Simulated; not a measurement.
# CH3BO2S: single points with varied inputs, part 2 of 2

Gaussian basis; the settings change from run to run.

### 7 CCSD(T)/STO-3G

Set apart from the defaults: charge +1, multiplicity 2, atoms shaken by 0.03 Å, density fitting with def2-universal-jkfit.

Contents of in.yaml:

```yaml
crystal:
  periodic: [false, false, false]
  atoms:
    - {symbol: O, position_ang: [0.130037, 1.510105, 0.715301]}
    - {symbol: C, position_ang: [0.499961, 0.372456, 0.497429]}
    - {symbol: O, position_ang: [1.471700, -0.139701, 1.171713]}
    - {symbol: B, position_ang: [-0.339774, -0.536359, -0.477607]}
    - {symbol: S, position_ang: [-1.721251, 0.117160, -1.430920]}
    - {symbol: H, position_ang: [-1.601755, 1.276094, -0.812530]}
    - {symbol: H, position_ang: [1.561564, -1.067091, 0.946394]}
    - {symbol: H, position_ang: [-0.041151, -1.714155, -0.635441]}
basis:
  gaussian: {orbitals: STO-3G, fitting: {mean_field: def2-universal-jkfit}}
total_charge: 1
magnetization: {spin_polarized: true, initial_magnetization: 1}
hamiltonian: {xc: {name: HF}}
correlation: {method: ccsd_t}
```

Run with:

```bash
$ dft run in.yaml --threads 2 --pin off --events-out ev --progress --plain --max-ram 4352MiB
```

The log of the run, cut to the lines that bear on the results:

```text
Functional definition: HF
  name "HF"
  cite "Fock, Z. Phys. 61, 126 (1930) doi:10.1007/BF01340294"
  parent pbe
[...]
486 factors; integrals over basis functions are off by at most 8.7e-3 eV
[...]
mean field -16439.74318683 eV, -604.1494188577 hartree, gradient 3.6e-6 eV, S^2 0.780034; 11 other end points of the search recorded, 0 dependent functions left out
determinant -16439.74318683 eV, -604.1494188577 hartree, with singles and doubles -16446.70821381 eV, -604.4053788782 hartree
determinant -16438.52690940 eV, -604.1047214867 hartree, with singles and doubles -16445.27379532 eV, -604.3526649711 hartree
determinant -16438.20922538 eV, -604.0930468143 hartree, with singles and doubles -16445.05629151 eV, -604.3446718534 hartree
determinant -16437.43394575 eV, -604.0645558134 hartree, with singles and doubles -16443.38463678 eV, -604.2832396751 hartree
9 core orbitals not correlated: weight in the atoms' cores, before any rotation towards them, 1.000 or more for the frozen orbitals, at most 0.000 for the correlated occupied ones
reference -16439.74318683 eV, -604.1494188577 hartree; 14, 13 occupied and 9, 10 virtual orbitals, 486 factors
second order -5.63090324 eV of doubles, -0.00000000 eV of singles
cycle   1  -6.96893004 eV  change   -3.9e-3 eV  update   6.4e-3
[...]
cycle  12  -6.98806285 eV  change   -9.0e-6 eV  update   2.0e-5
perturbative correction -0.31725910 eV, -0.0116590568 hartree
Total energy: -16447.04850877 eV, -604.4178844875 hartree
```

Run time: 3.8 s. Hardware: 2 threads of Arm Neoverse V1, shared host.

⟨S²⟩ 0.780, T1 0.037.

### 8 SPW92/aug-cc-pVTZ

Options: charge +1, multiplicity 2, finite nuclei.

Contents of in.yaml:

```yaml
crystal:
  periodic: [false, false, false]
  atoms:
    - {symbol: O, position_ang: [0.135113, 1.557207, 0.692605]}
    - {symbol: C, position_ang: [0.447485, 0.411315, 0.510087]}
    - {symbol: O, position_ang: [1.500553, -0.104889, 1.175559]}
    - {symbol: B, position_ang: [-0.326636, -0.570187, -0.499866]}
    - {symbol: S, position_ang: [-1.695075, 0.077283, -1.371890]}
    - {symbol: H, position_ang: [-1.586180, 1.304873, -0.812447]}
    - {symbol: H, position_ang: [1.617143, -1.026369, 0.918399]}
    - {symbol: H, position_ang: [-0.000204, -1.706333, -0.668247]}
basis:
  gaussian: {orbitals: aug-cc-pVTZ, nuclear_model: gaussian}
total_charge: 1
magnetization: {spin_polarized: true, initial_magnetization: 1}
hamiltonian: {xc: {name: SPW92}}
```

Launched as before.

The log of the run:

```text
Functional definition: SPW92
  name "SPW92"
  cite "Dirac, Proc. Camb. Phil. Soc. 26, 376 (1930) doi:10.1017/S0305004100016108"
  cite "Slater, Phys. Rev. 81, 385 (1951) doi:10.1103/PhysRev.81.385"
  cite "Perdew & Wang, Phys. Rev. B 45, 13244 (1992) doi:10.1103/PhysRevB.45.13244"
  exchange = slater_x
  correlation = pw_c
1399 factors; their error is unknown
mean field evaluation 1: about -16576.2928 eV, gradient 7.4e1 eV
mean field evaluation 2: about -15981.5929 eV, gradient 2.7e2 eV
mean field evaluation 4: about -16596.7932 eV, gradient 3.0e1 eV
mean field evaluation 8: about -16601.0212 eV, gradient 4.8e0 eV
mean field evaluation 16: about -16601.0672 eV, gradient 5.0e0 eV
mean field evaluation 32: about -16601.0269 eV, gradient 2.8e0 eV
mean field -16601.18857896 eV, -610.0824275871 hartree, gradient 9.9e-6 eV, S^2 0.752024; 6 other end points of the search recorded, 0 dependent functions left out
reference -16601.18862676 eV, -610.0824293436 hartree; 23, 22 occupied and 280, 281 virtual orbitals, 1399 factors
Total energy: -16601.18862676 eV, -610.0824293436 hartree
```

It took 20 s on 2 threads of Arm Neoverse V1, shared host; peak memory 1.3 GiB.

⟨S²⟩ 0.752.

### 9 rPW86-PBE/6-31G*

Set apart from the defaults: multiplicity 3, density fitting with cc-pVTZ-jkfit, a grid of angular degree 47, high accuracy, the search for lower states set to light.

Edit in.yaml of step 8 so:

```diff
@@ -12,5 +12,6 @@
 basis:
-  gaussian: {orbitals: aug-cc-pVTZ, nuclear_model: gaussian}
-total_charge: 1
-magnetization: {spin_polarized: true, initial_magnetization: 1}
-hamiltonian: {xc: {name: SPW92}}
+  gaussian: {orbitals: "6-31G*", fitting: {mean_field: cc-pVTZ-jkfit}, final_grid: {core_spheres: 20, valence_spheres: 16, degree: 47}}
+magnetization: {spin_polarized: true, initial_magnetization: 2}
+hamiltonian: {xc: {name: rPW86-PBE}}
+accuracy: high
+scf: {lower_state_search: light}
```

Same command.

The log of the run:

```text
Functional definition: rPW86-PBE
  name "rPW86-PBE"
  cite "Murray, Lee & Langreth, J. Chem. Theory Comput. 5, 2754 (2009) doi:10.1021/ct900365q"
  cite "Perdew, Burke & Ernzerhof, Phys. Rev. Lett. 77, 3865 (1996) doi:10.1103/PhysRevLett.77.3865"
  parent pbe
  exchange = rpw86_x
  correlation = pbe_c
527 factors; integrals over basis functions are off by at most 1.7e-1 eV
mean field evaluation 1: about -16698.4000 eV, gradient 4.8e1 eV
mean field evaluation 2: about -16524.8610 eV, gradient 1.5e2 eV
mean field evaluation 4: about -16701.8652 eV, gradient 3.7e1 eV
mean field evaluation 8: about -16705.3158 eV, gradient 2.2e1 eV
mean field evaluation 16: about -16709.5105 eV, gradient 7.6e-1 eV
mean field evaluation 32: about -16709.5183 eV, gradient 8.6e-2 eV
mean field -16709.51900785 eV, -614.0634974196 hartree, gradient 1.8e-8 eV, S^2 2.003757; 5 other end points of the search recorded, 0 dependent functions left out
reference -16709.51901708 eV, -614.0634977588 hartree; 24, 22 occupied and 61, 63 virtual orbitals, 527 factors
Total energy: -16709.51901708 eV, -614.0634977588 hartree
```

Wall time 10 s (2 threads of Arm Neoverse V1, shared host).

⟨S²⟩ 2.004.

### 10 wB97M-V/cc-pVTZ

Set apart from the defaults: high accuracy.

Edit in.yaml of step 9 so:

```diff
@@ -12,6 +12,5 @@
 basis:
-  gaussian: {orbitals: "6-31G*", fitting: {mean_field: cc-pVTZ-jkfit}, final_grid: {core_spheres: 20, valence_spheres: 16, degree: 47}}
-magnetization: {spin_polarized: true, initial_magnetization: 2}
-hamiltonian: {xc: {name: rPW86-PBE}}
+  gaussian: {orbitals: cc-pVTZ}
+hamiltonian: {xc: {name: wB97M-V}}
 accuracy: high
-scf: {lower_state_search: light}
+output: {forces: true}
```

Launched as before.

The log of the run, cut to the lines that bear on the results:

```text
Functional definition: wB97M-V
  name "wB97M-V"
  cite "Mardirossian & Head-Gordon, J. Chem. Phys. 144, 214110 (2016) doi:10.1063/1.4952647"
  cite "Becke, J. Chem. Phys. 107, 8554 (1997) doi:10.1063/1.475007"
  cite "Vydrov & Van Voorhis, J. Chem. Phys. 133, 244103 (2010) doi:10.1063/1.3521275"
  # Of w^i u^j: cxij and so on, Table III.
[...]
  gx(w, u) = 1 - cx + cx01*u + cx10*w
  gss(w, u) = css00 + css04*u^4 + css10*w + css20*w^2 + css43*w^4*u^3
  gos(w, u) = cos00 + cos10*w + (cos20 + cos21*u)*w^2 + (cos60 + cos61*u)*w^6
[...]
      + integral(e_c_pw_mod_opposite_spin*gos(b97_w_opposite, b97_u_opposite)) + vv10(b, c)
3495 factors; integrals over basis functions are off by at most 4.6e-9 eV
419 factors; integrals over basis functions are off by at most 2.0e-9 eV
[...]
mean field -16692.52061763 eV, -613.4388181011 hartree, gradient 3.2e-8 eV, S^2 0.000000; 0 other end points of the search recorded, 0 dependent functions left out
[...]
reference -16692.52062166 eV, -613.4388182490 hartree; 23, 23 occupied and 173, 173 virtual orbitals, 3495 factors
Total energy: -16692.52062166 eV, -613.4388182490 hartree
Atom 0 at     0.135113     1.557207     0.692605 Å, force    -0.042882     0.136459     0.017155 eV/Å
Atom 1 at     0.447485     0.411315     0.510087 Å, force    -0.108573    -0.055191    -0.110009 eV/Å
Atom 2 at     1.500553    -0.104889     1.175559 Å, force     0.210164    -0.118614     0.126760 eV/Å
Atom 3 at    -0.326636    -0.570187    -0.499866 Å, force     0.053530    -0.203010    -0.034391 eV/Å
Atom 4 at    -1.695075     0.077283    -1.371890 Å, force    -0.066855     0.093684    -0.018949 eV/Å
Atom 5 at    -1.586180     1.304873    -0.812447 Å, force    -0.014881    -0.053139    -0.032444 eV/Å
Atom 6 at     1.617143    -1.026369     0.918399 Å, force    -0.001320     0.034041     0.011880 eV/Å
Atom 7 at    -0.000204    -1.706333    -0.668247 Å, force    -0.029183     0.165770     0.039998 eV/Å
Dipole moment:    -0.014252    -0.542164    -0.219033 e Å
```

Wall time 82 s (2 threads of Arm Neoverse V1, shared host); peak memory 1.4 GiB.

Largest force 0.273 eV/Å, dipole 2.81 D.

### 11 All runs side by side

```csv
level,charge,multiplicity,geometry,functions,energy (eV),time
HSE06/STO-3G,0,1,shaken,32,-16479.000,0.5 s
B2PLYP/STO-3G,0,1,relaxed,32,-16480.548,6.5 s
B3LYP5/aug-cc-pVDZ,0,1,relaxed,146,-16689.125,7.5 s
wB97X-V/aug-cc-pVTZ,0,1,relaxed,303,-16691.538,25 s
wB97/def2-TZVP,0,1,relaxed,179,-16693.865,8 s
CCSD(T)/STO-3G,1,2,shaken,32,-16447.049,3.8 s
SPW92/aug-cc-pVTZ,1,2,relaxed,303,-16601.189,20 s
rPW86-PBE/6-31G*,0,3,relaxed,85,-16709.519,10 s
wB97M-V/cc-pVTZ,0,1,relaxed,196,-16692.521,82 s
```

### 12 Results

What follows sums up all 2 parts.

| quantity | value |
| --- | --- |
| runs | 9 |
| quickest | HSE06/STO-3G, 0.5 s |
| slowest | wB97M-V/cc-pVTZ, 82 s |
| spread of total energies, same state and geometry | 213.3 eV |
| dipole, same state and geometry | 1.94 to 2.98 D |

In words: wB97M-V/cc-pVTZ took 163 times as long as HSE06/STO-3G. The jobs differ in tasks and options as well as level. The totals spread over 213 eV; they can't be compared across methods or bases. At the PBE0-D4/def2-TZVP geometry and in the same state, runs without warnings or point charges leave forces up to 6.34 eV/Å (B2PLYP/STO-3G), against 25.7 eV/Å where the atoms were moved. At that geometry and state the dipole changes by 53 % between the lowest and highest value.
